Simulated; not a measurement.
# MoS2: Mg on a Mo site, part 2 of 3

Aim: put Mg on a Mo site into a supercell of MoS2 (P6_3/mmc host), relax it, and see where its spin, its levels and any extra charge sit.

DFT PBE, scalar-relativistic, plane waves, PAW. The steps go on from the part before.

**4. The neutral defect**

The input, input.yaml:

```yaml
crystal:
  lattice:
    - [9.507, 0.0, 0.0]
    - [-4.7535, 8.233304, 0.0]
    - [0.0, 0.0, 12.324]
  atoms:
    - { symbol: Mg, position: [0.1110200111, 0.2217388849, 0.2499922444], spin: 0.2 }
    - { symbol: Mo, position: [0.1147383083, 0.5607644748, 0.2499903688], spin: 0.13 }
    - { symbol: Mo, position: [0.1142293713, 0.8861332583, 0.2499270254], spin: 0.12 }
    - { symbol: Mo, position: [0.4466219807, 0.218636992, 0.2499355049], spin: 0.12 }
    - { symbol: Mo, position: [0.4468739635, 0.5606334737, 0.2498723227], spin: 0.12 }
    - { symbol: Mo, position: [0.4446187155, 0.8885150512, 0.2499885544] }
    - { symbol: Mo, position: [0.772376251, 0.2184199818, 0.2499813163], spin: 0.12 }
    - { symbol: Mo, position: [0.7778231473, 0.5548663543, 0.249953548] }
    - { symbol: Mo, position: [0.7725912051, 0.8859490117, 0.2499933502], spin: 0.12 }
    - { symbol: Mo, position: [0.2223100721, 0.110709193, 0.7497745432] }
    - { symbol: Mo, position: [0.2223286095, 0.4441565303, 0.7497389583] }
    - { symbol: Mo, position: [0.222270045, 0.7774051417, 0.749785627] }
    - { symbol: Mo, position: [0.555615635, 0.1107232599, 0.749790131] }
    - { symbol: Mo, position: [0.55549125, 0.4440351568, 0.7497667251] }
    - { symbol: Mo, position: [0.5556322592, 0.7774164043, 0.7497766957] }
    - { symbol: Mo, position: [0.8889085888, 0.110701949, 0.7497362633] }
    - { symbol: Mo, position: [0.8890352796, 0.44401689, 0.7497572334] }
    - { symbol: Mo, position: [0.8890182399, 0.7775472074, 0.7497611304] }
    - { symbol: S, position: [0.1112000415, 0.2218669655, 0.623102255] }
    - { symbol: S, position: [0.1112250878, 0.555238494, 0.6231173362] }
    - { symbol: S, position: [0.1112151404, 0.8885343655, 0.6231379017] }
    - { symbol: S, position: [0.4445079372, 0.2218223013, 0.6231533237] }
    - { symbol: S, position: [0.4445406761, 0.555252059, 0.6231347152] }
    - { symbol: S, position: [0.4444860173, 0.88850129, 0.6232143747] }
    - { symbol: S, position: [0.7777954827, 0.2218098365, 0.6231376963] }
    - { symbol: S, position: [0.7778534516, 0.5551959012, 0.6232231363] }
    - { symbol: S, position: [0.7777966353, 0.8885149686, 0.6231202242] }
    - { symbol: S, position: [0.2286039555, 0.1044641769, 0.1214502412], spin: 0.2 }
    - { symbol: S, position: [0.2287189973, 0.4567519603, 0.1214189665], spin: 0.2 }
    - { symbol: S, position: [0.2236104297, 0.7780422952, 0.1224682889] }
    - { symbol: S, position: [0.5549346871, 0.1093775902, 0.1224799845] }
    - { symbol: S, position: [0.5540944081, 0.4432314191, 0.1239827868] }
    - { symbol: S, position: [0.5551803859, 0.778099761, 0.1224471969] }
    - { symbol: S, position: [0.8763265447, 0.1044134845, 0.1214988151], spin: 0.2 }
    - { symbol: S, position: [0.8899326484, 0.443117781, 0.1241044778] }
    - { symbol: S, position: [0.8897251033, 0.7786625562, 0.1240706901] }
    - { symbol: S, position: [0.1111751649, 0.2218875036, 0.8763837533] }
    - { symbol: S, position: [0.1112077748, 0.5551883479, 0.8763764013] }
    - { symbol: S, position: [0.1111850703, 0.8885318799, 0.8763920116] }
    - { symbol: S, position: [0.4445026299, 0.2218489112, 0.87638127] }
    - { symbol: S, position: [0.4444907644, 0.5552073811, 0.8763840874] }
    - { symbol: S, position: [0.444496732, 0.8884973116, 0.8763442624] }
    - { symbol: S, position: [0.7778514609, 0.2218282935, 0.8763726003] }
    - { symbol: S, position: [0.7778582142, 0.5551960341, 0.8762943729] }
    - { symbol: S, position: [0.7778389348, 0.8885504408, 0.8763758555] }
    - { symbol: S, position: [0.2285819432, 0.1044808414, 0.3784079722], spin: 0.2 }
    - { symbol: S, position: [0.2287844978, 0.4567057319, 0.378388627], spin: 0.2 }
    - { symbol: S, position: [0.2235327576, 0.7780446415, 0.3774558313] }
    - { symbol: S, position: [0.554895156, 0.1094561712, 0.3774454719] }
    - { symbol: S, position: [0.5540027156, 0.4432021502, 0.3758350755] }
    - { symbol: S, position: [0.5551375833, 0.7779411784, 0.3774449819] }
    - { symbol: S, position: [0.8761636325, 0.1042810149, 0.3784655937], spin: 0.2 }
    - { symbol: S, position: [0.8898743189, 0.4430914551, 0.3758354192] }
    - { symbol: S, position: [0.8896761192, 0.7786593397, 0.3758556441] }
magnetization:
  spin_polarized: true
basis:
  ecutwfc: 420
  fft_grid_basis: typed
kpoints:
  mp_grid: { grid: [3, 3, 1] }
hamiltonian:
  xc: pbe
  pseudopotentials: { kind: paw }
scf:
  occupations: { method: gaussian, width: 0.05 }
output:
  forces: true
  stress: false
  eigenvalues: true
  bader: true
  write_density: true
  volumetric_format: npy
  populations: true
```

Run with:

```
> dft run input.yaml --threads 8 --pin off --max-ram 16384MiB --backend cpu --events-out ev --progress --plain --runs-dir out
```

What it wrote:

```text
Warning: RAYON_NUM_THREADS=8 ignored (pool sized by the plan → 8); use --threads N
Engine: dft, aarch64-unknown-linux-gnu
Pseudopotentials: kind: paw
Pseudopotential: Mg, paw, valence charge 10, recommended cutoff 420 eV (normal), Mg.paw
Pseudopotential: Mo, paw, valence charge 14, recommended cutoff 420 eV (normal), Mo.paw
Pseudopotential: S, paw, valence charge 6, recommended cutoff 420 eV (normal), S.paw
Functional definition: PBE
  parameter kappa = 0.804
  parameter beta = 0.06672455060314922
  exchange = pbe_x(kappa = kappa, mu = beta*pi^2/3)
  correlation = pbe_c(beta = beta)
Crystal: 54 atoms, lattice volume = 964.649 Å³
Basis set: ecut = 420 eV, 18809 PW (Γ), exchange–correlation on 128×128×180 points (8 copies of the dense FFT grid, shifted against one another)
Bands: 288, of which v1, the nominal top of the filled ones, is band 232 counted from 1 (231 counted from 0)
Symmetry: 1 space group operations
Space group: P1 (ITA 1), of the structure as read, at distance tolerance 9.9e-5 Å
Magnetic group: BNS 1.1 (UNI 1), of the structure as read, at distance tolerance 9.9e-5 Å
k-points: 5 of 9 (time reversal used)
Non-local potential: Mg, projectors of the file, l = 0: 3, l = 1: 2, l = 2: 1
Non-local potential: Mo, projectors of the file, l = 0: 3, l = 1: 2, l = 2: 2, l = 3: 1
Non-local potential: S, projectors of the file, l = 0: 2, l = 1: 2, l = 2: 2
PAW form: soft (Blöchl's): semilocal exchange-correlation on the pseudo side does not see the compensation charge
PAW one-centre angular grid: Mg, 110 points (default); XC on 64 Gauss nodes
PAW one-centre angular grid: Mo, 590 points (default); XC on 64 Gauss nodes
PAW one-centre angular grid: S, 110 points (default); XC on 64 Gauss nodes
Starting moments: Σ|m| = 2.13 μB on 13 of 54 sites
Initial wavefunctions: pseudopotential atomic-orbital guess
Functional: x = pbe(κ = 0.804, μ = 0.2195149727645171), c = pbe(β = 0.06672455060314922)
SCF iter   1: F=—  HF=-118718.173639 eV  |F-HF|=—  |Δ(HF+E_count)|=         —  Δρ=4.47e-2 (↑4.41e-2 ↓4.47e-2)  dr2=1.56e2  dr2_m=1.35e-1  M=0.274 μB ∫|m|=0.408 μB  β_m=0.30  ethr=3.10e-3  ⟨swp⟩=6.2  Hψ=12316  notcnv=0
Mixer restart at iter 1: flushing history
preconditioner: auto → Kerker (q_TF=auto, 2.415 Å⁻¹)  [metal: Δε(μ)=0.005 eV  Ē_g=8.582 eV  σ=0.050 eV  W_gap=0.06  n_scr=224 (ndim 8)  ℏωp=21.4 eV  f_vac=0.001  D(μ)=29.53/eV (n_scr^D=224)]
spin=Collinear: Kerker preconditioning applied to the charge; magnetization (m = ρ↑ − ρ↓) channel mixes plain (no charge-response kernel on spin).
SCF iter   2: F=—  HF=-118700.264211 eV  |F-HF|=—  |Δ(HF+E_count)|=    1.79e1  Δρ=2.50e-2 (↑2.45e-2 ↓2.50e-2)  dr2=4.25e1  dr2_m=7.48e-2  M=0.056 μB ∫|m|=0.165 μB  β_m=0.45  ethr=3.10e-3  ⟨swp⟩=3.0  Hψ=5533  notcnv=0  defer=488
[... 1 line left out ...]
spin=Collinear: Resta preconditioning applied to the charge; magnetization (m = ρ↑ − ρ↓) channel mixes plain (no charge-response kernel on spin).
[... 13 lines left out ...]
SCF iter  16: F=—  HF=-118693.652305 eV  |F-HF|=—  |Δ(HF+E_count)|=   1.23e-7  Δρ=1.88e-6 (↑1.88e-6 ↓1.79e-6)  dr2=3.18e-7  dr2_m=7.28e-10  M=1.532 μB ∫|m|=1.638 μB  β_m=0.66  ethr=1.01e-10  ⟨swp⟩=2.0  Hψ=4100  notcnv=0  defer=486
SCF iter  17: F=—  HF=-118693.652305 eV  |F-HF|=—  |Δ(HF+E_count)|=   1.39e-8  Δρ=9.70e-7 (↑9.70e-7 ↓9.24e-7)  dr2=7.60e-8  dr2_m=5.13e-10  M=1.532 μB ∫|m|=1.638 μB  β_m=0.58  ethr=2.16e-11  ⟨swp⟩=9.8  Hψ=14020  notcnv=0
SCF iter  18: F=-118693.652305 eV  HF=-118693.652305 eV  |F-HF|=1.45e-8  |Δ(HF+E_count)|=   1.08e-9  Δρ=4.56e-7 (↑4.56e-7 ↓4.49e-7)  dr2=1.92e-8  dr2_m=1.46e-10  M=1.532 μB ∫|m|=1.638 μB  ethr=1.64e-11  ⟨swp⟩=3.0  Hψ=5541  notcnv=0
SCF 1 converged in 18 iterations: F = -118693.652305 eV  dr2 = 1.92e-8
SCF converged after 18 iterations
Magnetization: 1.5316 μB (232.7658 up, 231.2342 down)
Absolute magnetization: 1.6386 μB (∫|ρ↑−ρ↓|, with the PAW one-centre terms)
Spin contamination: 0.0104 ħ² per cell (⟨S²⟩ above its minimum at these occupations)
Per-site moments (μB) at R_I (Å): [(0.006254960939958988, 1.0305430163933025), (0.12505633654525108, 0.9820587619202724), (0.11821476127773202, 0.9825289629391303), (0.11764723989899223, 0.9826530808407632), (0.12396456989441143, 0.9823998417113682), (0.011417717067444813, 0.9913766362646916), (0.12164189731380225, 0.9825674295026107), (0.007079574466893984, 0.9935933999852458), (0.1212826835057522, 0.9824589583007665), (0.00035739017197612645, 0.9918134463723934), (0.0004424042110657635, 0.9918156163398072), (0.0031927887632271054, 0.9917469409169187), (0.003130053932754862, 0.9917302001432403), (0.0033033517028116756, 0.9918012239432639), (0.0032308179830848292, 0.9917499012231078), (0.0003999021861829888, 0.991819762763432), (0.003283702247732571, 0.991806625540909), (0.003312154381223686, 0.9918179218062092), (0.0012234717637461027, 0.9921629192159626), (0.0005538099678191848, 0.9918482316203946), (0.0005651530327534342, 0.9918702741744683), (0.0005666943745180694, 0.9918788916653511), (0.000552685607441675, 0.9918361100264965), (0.0007213025614667061, 0.99176085780215), (0.0005623449247595622, 0.991863928314629), (0.0005923689577788214, 0.9920010428820762), (0.0005605408161433838, 0.9918337022964546), (0.028549922179176616, 0.987572503833552), (0.02595467608299463, 0.9877847982006274), (0.0028437192385507163, 0.9822429520863418), (0.00271231228692191, 0.9825915875593831), (0.006760812721444777, 0.9937064490589167), (0.0029618457507117123, 0.9823998417113682), (0.027377287778483368, 0.9873965286075331), (0.006483685989314952, 0.9936437783629981), (0.006923851010972849, 0.9935933999852458), (0.0012196975981923063, 0.9921373797903695), (0.000546691693872592, 0.991806625540909), (0.0005554813776282437, 0.9918134463723934), (0.0005589496811034388, 0.9918173788789669), (0.0005462381013139297, 0.9918012239432639), (0.0007113031068825655, 0.9917302001432403), (0.0005544970871405687, 0.991835719963118), (0.0005801979422891672, 0.9919850365099383), (0.0005511027216802641, 0.9918179218062092), (0.028485801935544335, 0.9875833155361641), (0.025852189115826745, 0.9874879490871729), (0.0028760065850957934, 0.9820587619202724), (0.0027209506131849687, 0.9825674295026107), (0.006772718086407885, 0.9936524372825061), (0.0029622331454284144, 0.9824589583007665), (0.02724232796773196, 0.9873367318458764), (0.006500053590342579, 0.9936678930765971), (0.006936128813598197, 0.993648051702613)]
Free energy (F): -118693.652305 eV
Harris-Foulkes:  -118693.652305 eV  (|F-HF|=1.45e-8)
Internal energy: -118693.643000 eV  (E = F + TS)
E sigma→0 (E₀):  -118693.647652 eV
Entropy (-TS):   -0.009305 eV (-0.172 meV/atom)
Fermi energy:    10.419817 eV
--- Per-component energies (eV) ---
  E_band       = -3009.152960
  E_kinetic    = 11454.927186
  E_local      = -35650.972741  (includes V_loc(G=0)·N_el)
  E_nonlocal   = 3539.670022
  E_hartree    = 13697.704080
  E_xc         = -6662.662833
  E_vxc        = -7103.950215  (∫ρ·V_xc dr)
  E_paw        = -76319.001482  (= ΣΔE_a)
  E_vpaw       = -2644.214965  (= ΣTr[D̂ρ^β])
  E_aug_tail   = 0.000692  (compensation charges beyond the density's cutoff)
  E_ewald      = -28753.307923
  E_smearing   = -0.009305  (= −TS)
  E_closure    = -0.000000  (closes the sum)
  Σ components = -118693.652305   (vs F -118693.652305, Δ=0.00e0)
--- Forces (eV/Å), atoms counted from 1 ---
  atom   1  Mg     0.00514994     0.00353807    -0.00389710
  atom   2  Mo    -0.02586030    -0.01758895    -0.00726409
  atom   3  Mo     0.00749105     0.00600169     0.00464523
  atom   4  Mo     0.01881432    -0.00763543    -0.00410921
  atom   5  Mo     0.01667732     0.00164366     0.00252278
  atom   6  Mo    -0.01007461    -0.00537364    -0.00343714
  atom   7  Mo    -0.01335365    -0.00121254    -0.00393862
  atom   8  Mo    -0.00163542     0.01871505    -0.00104700
  atom   9  Mo    -0.02877205     0.01397880    -0.01001812
  atom  10  Mo     0.00206755     0.00117398    -0.00416937
  atom  11  Mo     0.00104774     0.00156441     0.00045347
  atom  12  Mo     0.00408916     0.00163614    -0.00476568
  atom  13  Mo    -0.00137175    -0.00040621    -0.00498170
  atom  14  Mo     0.00266018    -0.00260668    -0.00214912
  atom  15  Mo    -0.00430542     0.00115644    -0.00250658
  atom  16  Mo    -0.00530826     0.00159297     0.00102203
  atom  17  Mo    -0.00041805    -0.00131759    -0.00256159
  atom  18  Mo     0.00039951     0.00065321    -0.00241159
  atom  19  S      0.00027604    -0.00092109     0.00053838
  atom  20  S     -0.00146130    -0.00074137     0.00202222
  atom  21  S     -0.00100927    -0.00048911     0.00170234
  atom  22  S      0.00016216     0.00038684     0.00095492
  atom  23  S     -0.00024985    -0.00183005    -0.00030544
  atom  24  S      0.00056622     0.00132832     0.00052992
  atom  25  S      0.00050797     0.00077123     0.00061857
  atom  26  S     -0.00047104    -0.00084213     0.00132522
  atom  27  S      0.00260370    -0.00030169     0.00135692
  atom  28  S     -0.00629919    -0.00678882    -0.00782024
  atom  29  S     -0.00099001     0.00079513    -0.00830916
  atom  30  S      0.00364373     0.00445293    -0.00519038
  atom  31  S      0.00089927     0.00717162    -0.00151334
  atom  32  S      0.00150607    -0.00156399     0.00043633
  atom  33  S      0.00304094    -0.00103374    -0.00294175
  atom  34  S      0.00715237    -0.01094255    -0.00955131
  atom  35  S      0.00046640     0.00098130    -0.00052269
  atom  36  S     -0.00080674    -0.00367168    -0.01407480
  atom  37  S      0.00098055    -0.00149421     0.00295733
  atom  38  S     -0.00120240     0.00040293     0.00381987
  atom  39  S     -0.00008658    -0.00036901     0.00369718
  atom  40  S      0.00082669    -0.00065693     0.00456152
  atom  41  S      0.00060648     0.00025872     0.00291987
  atom  42  S      0.00001031     0.00083264     0.00371366
  atom  43  S     -0.00015672    -0.00020394     0.00353079
  atom  44  S     -0.00018769    -0.00062952     0.00162188
  atom  45  S      0.00134858    -0.00069987     0.00384486
  atom  46  S     -0.00485702    -0.00821249     0.00807136
  atom  47  S     -0.00499624     0.00189105     0.01426517
  atom  48  S      0.00708398     0.00693484     0.00656841
  atom  49  S      0.00360190     0.00214645     0.00230104
  atom  50  S      0.00272033     0.00156404     0.00025363
  atom  51  S     -0.00269352     0.00046727     0.00291707
  atom  52  S      0.01085453    -0.00348788     0.01232992
  atom  53  S      0.00212124     0.00378241     0.00127102
  atom  54  S      0.00719079    -0.00480104     0.01071376
  max |Σ_I F_I| component: 6.95e-7 eV/Å
--- Band table (eV; the first three rows and the last of 10) ---
[... 4 lines left out ...]
--- Löwdin populations: 54 sites ---
  site symbol       q [e]    m [muB]
     0     Mg      8.5194     0.0013
     1     Mo     13.6590     0.1883
     2     Mo     13.6610     0.1779
     3     Mo     13.6604     0.1769
     4     Mo     13.6594     0.1867
     5     Mo     13.6910     0.0181
     6     Mo     13.6595     0.1829
     7     Mo     13.6775     0.0114
     8     Mo     13.6605     0.1826
     9     Mo     13.6778     0.0005
    10     Mo     13.6779     0.0006
    11     Mo     13.6794     0.0045
    12     Mo     13.6794     0.0044
    13     Mo     13.6773     0.0044
    14     Mo     13.6795     0.0045
    15     Mo     13.6778     0.0005
    16     Mo     13.6773     0.0044
    17     Mo     13.6774     0.0044
    18      S      6.0496     0.0018
    19      S      6.0533     0.0006
    20      S      6.0532     0.0006
    21      S      6.0533     0.0006
    22      S      6.0531     0.0006
    23      S      6.0580     0.0011
    24      S      6.0532     0.0006
    25      S      6.0603     0.0007
    26      S      6.0532     0.0006
    27      S      6.3001     0.0434
    28      S      6.3002     0.0395
    29      S      6.0291     0.0064
    30      S      6.0292     0.0061
    31      S      6.0712     0.0068
    32      S      6.0293     0.0065
    33      S      6.3008     0.0417
    34      S      6.0717     0.0064
    35      S      6.0703     0.0070
    36      S      6.0495     0.0017
    37      S      6.0531     0.0006
    38      S      6.0533     0.0006
    39      S      6.0532     0.0006
    40      S      6.0532     0.0006
    41      S      6.0581     0.0011
    42      S      6.0532     0.0006
    43      S      6.0603     0.0007
    44      S      6.0532     0.0006
    45      S      6.3004     0.0433
    46      S      6.3003     0.0393
    47      S      6.0292     0.0064
    48      S      6.0292     0.0061
    49      S      6.0710     0.0068
    50      S      6.0293     0.0065
    51      S      6.3004     0.0415
    52      S      6.0718     0.0064
    53      S      6.0704     0.0071
  spilling = 0.007910 (of n_electrons = 464.000000)
--- Bader charges: 54 sites ---
  site symbol  charge [e]  shift [e]    m [muB]
     0     Mg      1.6522     0.0016     0.0044
     1     Mo      1.2714     0.0021     0.1728
     2     Mo      1.2691     0.0021     0.1636
     3     Mo      1.2702     0.0021     0.1628
     4     Mo      1.2708     0.0021     0.1712
     5     Mo      1.2170     0.0020     0.0182
     6     Mo      1.2713     0.0021     0.1681
     7     Mo      1.2314     0.0020     0.0088
     8     Mo      1.2696     0.0021     0.1678
     9     Mo      1.2359     0.0020     0.0005
    10     Mo      1.2358     0.0020     0.0006
    11     Mo      1.2344     0.0020     0.0041
    12     Mo      1.2345     0.0020     0.0041
    13     Mo      1.2361     0.0020     0.0042
    14     Mo      1.2344     0.0020     0.0042
    15     Mo      1.2358     0.0020     0.0005
    16     Mo      1.2361     0.0020     0.0042
    17     Mo      1.2361     0.0020     0.0042
    18      S     -0.6068     0.0010     0.0014
    19      S     -0.6108     0.0010     0.0010
    20      S     -0.6108     0.0010     0.0010
    21      S     -0.6108     0.0010     0.0010
    22      S     -0.6108     0.0010     0.0010
    23      S     -0.6158     0.0010     0.0018
    24      S     -0.6108     0.0010     0.0010
    25      S     -0.6167     0.0010     0.0011
    26      S     -0.6108     0.0010     0.0010
    27      S     -0.7520     0.0005     0.0502
    28      S     -0.7520     0.0005     0.0471
    29      S     -0.5958     0.0011     0.0106
    30      S     -0.5959     0.0011     0.0103
    31      S     -0.6240     0.0009     0.0152
    32      S     -0.5958     0.0011     0.0108
    33      S     -0.7526     0.0005     0.0489
    34      S     -0.6241     0.0009     0.0150
    35      S     -0.6240     0.0009     0.0154
    36      S     -0.6068     0.0010     0.0014
    37      S     -0.6108     0.0010     0.0010
    38      S     -0.6109     0.0010     0.0010
    39      S     -0.6109     0.0010     0.0010
    40      S     -0.6108     0.0010     0.0010
    41      S     -0.6159     0.0010     0.0018
    42      S     -0.6108     0.0010     0.0010
    43      S     -0.6167     0.0010     0.0011
    44      S     -0.6109     0.0010     0.0010
    45      S     -0.7523     0.0005     0.0501
    46      S     -0.7525     0.0005     0.0470
    47      S     -0.5960     0.0011     0.0106
    48      S     -0.5960     0.0011     0.0103
    49      S     -0.6239     0.0009     0.0152
    50      S     -0.5959     0.0011     0.0108
    51      S     -0.7524     0.0005     0.0487
    52      S     -0.6242     0.0009     0.0150
    53      S     -0.6240     0.0009     0.0154
  estimated error of the sums over rays = 5.2e-4 e
```

It took 3.4 min on 8 threads of Arm Neoverse V2, shared host; peak memory 9.5 GiB.

Spin density, up less down.

Spin density, up less down in a lattice plane of the grid's cell (edges 9.51 and 12.32 Å, at 0.218 of the third edge), which holds Mg and Mo and S.

Ten even steps from ' ' (-1.17 × 10⁻³ e/Å³) to '@' (87.85 × 10⁻³ e/Å³):
```
                                    
                                    
                                    
                                    
                                    
                                    
                                    
                                    
                                    
                                    
                                    
                                    
                ..          ..      
            ..  **          ##  ..  
          ..--##==@@--  ==@@==##--..
            ..  **          ##  ..  
                ..          ..      
                                    
                                    
                                    
```
Columns run along the first of these edges and rows up along the second, over one cell in 18 and 20 even steps from the bottom left corner. Atoms in the plane (fractional): Mg at (0.11, 0.25), Mo at (0.45, 0.25), Mo at (0.77, 0.25), S at (0.11, 0.62), S at (0.44, 0.62), S at (0.78, 0.62), S at (0.11, 0.88), S at (0.44, 0.88), S at (0.78, 0.88).

**What does the spin density show?**

- The supercell carries 1.5 μB.

Density of the defect cell less that of the perfect one in a lattice plane of the grid's cell (edges 9.51 and 12.32 Å, at 0.218 of the third edge), which holds Mg and Mo and S.

Values in e/Å³, 12 rows by 10 columns:
```
-0.01  0.00  0.00  0.00 -0.01  0.00  0.00 -0.01  0.00  0.00
 0.00  0.00  0.01  0.00  0.00  0.01  0.00  0.00  0.00  0.00
 0.00  0.00 -0.01 -0.01  0.00  0.00 -0.02  0.00  0.00 -0.01
 0.00  0.00  0.00  0.00  0.00  0.00  0.00  0.00  0.00  0.00
 0.00  0.00  0.00  0.00 -0.01  0.00  0.00  0.00  0.00  0.00
 0.00  0.00  0.00  0.00  0.00  0.00  0.00  0.00  0.00  0.00
-0.06 -0.03 -0.06 -0.03  0.01  0.00 -0.01  0.00  0.01 -0.02
-0.16 -0.47 -0.19 -0.05 -0.02  0.01 -0.01  0.01 -0.02 -0.03
-0.40 16.79 -1.02 -0.06 -0.29  0.42  0.02  0.34 -0.05 -0.07
-0.16 -0.47 -0.19 -0.05 -0.02  0.01 -0.01  0.01 -0.02 -0.03
-0.06 -0.03 -0.06 -0.03  0.01  0.00 -0.01  0.00  0.01 -0.02
 0.00 -0.01  0.00  0.00  0.00  0.00  0.00  0.00  0.00  0.00
```
Columns run along the first of these edges and rows up along the second, over one cell in 10 and 12 even steps from the bottom left corner. Atoms in the plane (fractional): Mg at (0.11, 0.25), Mo at (0.45, 0.25), Mo at (0.77, 0.25), S at (0.11, 0.62), S at (0.44, 0.62), S at (0.78, 0.62), S at (0.11, 0.88), S at (0.44, 0.88), S at (0.78, 0.88).

[end of part 2 of 3]
